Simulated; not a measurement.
# LiAlH4: the cost of one run

Computed with an electronic-structure code (DFT PBE, scalar-relativistic, plane waves, PAW, unless a step's input says otherwise).

## 1. The system as given

Symmetry: P2_12_12_1, No. 19, orthorhombic system. Conventional cell: a = 4.410 Å, b = 7.474 Å, c = 8.092 Å, α = 90.00°, β = 90.00°, γ = 90.00°. Around Li (site symmetry 1) lie 4 H at 1.41 to 1.50 Å. Al (site symmetry 1) has 4 H at 1.39 to 1.48 Å as nearest neighbours. H (site symmetry 1) has 1 Al at 1.39 Å and 1 Li at 1.41 Å as nearest neighbours. Around H (site symmetry 1) lie 1 Al at 1.48 Å and 1 Li at 1.50 Å. Around H (site symmetry 1) lie 1 Al at 1.41 Å and 1 Li at 1.44 Å.

As a file:

```cif
data_structure
_symmetry_space_group_name_H-M 'P 1'
_symmetry_Int_Tables_number 1
_cell_length_a 4.4102
_cell_length_b 7.4740
_cell_length_c 8.0923
_cell_angle_alpha 90.000
_cell_angle_beta 90.000
_cell_angle_gamma 90.000
_cell_volume 266.74
loop_
_atom_site_label
_atom_site_type_symbol
_atom_site_fract_x
_atom_site_fract_y
_atom_site_fract_z
_atom_site_occupancy
Li1 Li 0.86544 0.43754 0.16019 1
Li2 Li 0.36544 0.06246 0.83981 1
Li3 Li 0.63456 0.56246 0.66019 1
Li4 Li 0.13456 0.93754 0.33981 1
Al1 Al 0.63456 0.06246 0.16019 1
Al2 Al 0.13456 0.43754 0.83981 1
Al3 Al 0.86544 0.93754 0.66019 1
Al4 Al 0.36544 0.56246 0.33981 1
H1 H 0.61344 0.50050 0.25072 1
H2 H 0.11745 0.50050 0.25072 1
H3 H 0.74907 0.24849 0.16019 1
H4 H 0.75093 0.75151 0.66019 1
H5 H 0.00108 0.43754 0.99871 1
H6 H 0.99892 0.93754 0.50129 1
H7 H 0.11344 0.99950 0.74928 1
H8 H 0.61745 0.99950 0.74928 1
H9 H 0.50108 0.06246 0.00129 1
H10 H 0.49892 0.56246 0.49871 1
H11 H 0.24907 0.25151 0.83981 1
H12 H 0.25093 0.74849 0.33981 1
H13 H 0.38656 0.00050 0.24928 1
H14 H 0.88255 0.00050 0.24928 1
H15 H 0.88656 0.49950 0.75072 1
H16 H 0.38255 0.49950 0.75072 1
```

A structure generator made this guess: 4-connected net, bridging atoms on its edges (P2_12_12_1, No. 19). The dimensions are guesses.

## 2. A first look at the guess

input.yaml

```yaml
crystal:
  lattice:
    - [4.41021175, 0.0, 0.0]
    - [0.0, 7.47398747, 0.0]
    - [0.0, 0.0, 8.09230891]
  atoms:
    - { symbol: Li, position: [0.8654439, 0.43754242, 0.16018927] }
    - { symbol: Li, position: [0.3654439, 0.06245758, 0.83981073] }
    - { symbol: Li, position: [0.6345561, 0.56245758, 0.66018927] }
    - { symbol: Li, position: [0.1345561, 0.93754242, 0.33981073] }
    - { symbol: Al, position: [0.6345561, 0.06245758, 0.16018927] }
    - { symbol: Al, position: [0.1345561, 0.43754242, 0.83981073] }
    - { symbol: Al, position: [0.8654439, 0.93754242, 0.66018927] }
    - { symbol: Al, position: [0.3654439, 0.56245758, 0.33981073] }
    - { symbol: H, position: [0.61343509, 0.50050186, 0.25072165] }
    - { symbol: H, position: [0.11745271, 0.50050186, 0.25072165] }
    - { symbol: H, position: [0.74907238, 0.24849305, 0.16018927] }
    - { symbol: H, position: [0.75092762, 0.75150695, 0.66018927] }
    - { symbol: H, position: [0.00108119, 0.43754242, 0.99871284] }
    - { symbol: H, position: [0.99891881, 0.93754242, 0.50128716] }
    - { symbol: H, position: [0.11343509, 0.99949814, 0.74927835] }
    - { symbol: H, position: [0.61745271, 0.99949814, 0.74927835] }
    - { symbol: H, position: [0.50108119, 0.06245758, 0.00128716] }
    - { symbol: H, position: [0.49891881, 0.56245758, 0.49871284] }
    - { symbol: H, position: [0.24907238, 0.25150695, 0.83981073] }
    - { symbol: H, position: [0.25092762, 0.74849305, 0.33981073] }
    - { symbol: H, position: [0.38656491, 0.00050186, 0.24927835] }
    - { symbol: H, position: [0.88254729, 0.00050186, 0.24927835] }
    - { symbol: H, position: [0.88656491, 0.49949814, 0.75072165] }
    - { symbol: H, position: [0.38254729, 0.49949814, 0.75072165] }
basis:
  ecutwfc: 420
kpoints:
  mp_grid: { grid: [4, 4, 2] }
hamiltonian:
  xc: pbe
scf:
  occupations: { method: gaussian, width: 0.1 }
  lower_state_search: "off"
output:
  forces: true
  stress: true
  eigenvalues: true
```

Command:

```bash
$ dft run input.yaml --threads 1 --pin off --max-ram 2560MiB --backend cpu --events-out ev --progress --plain --runs-dir out
```

**Question.** How long does this run take on 1 thread of Arm Neoverse V1, shared host, and how much memory does it need?

About 14 s, with a peak of 0.46 GiB.
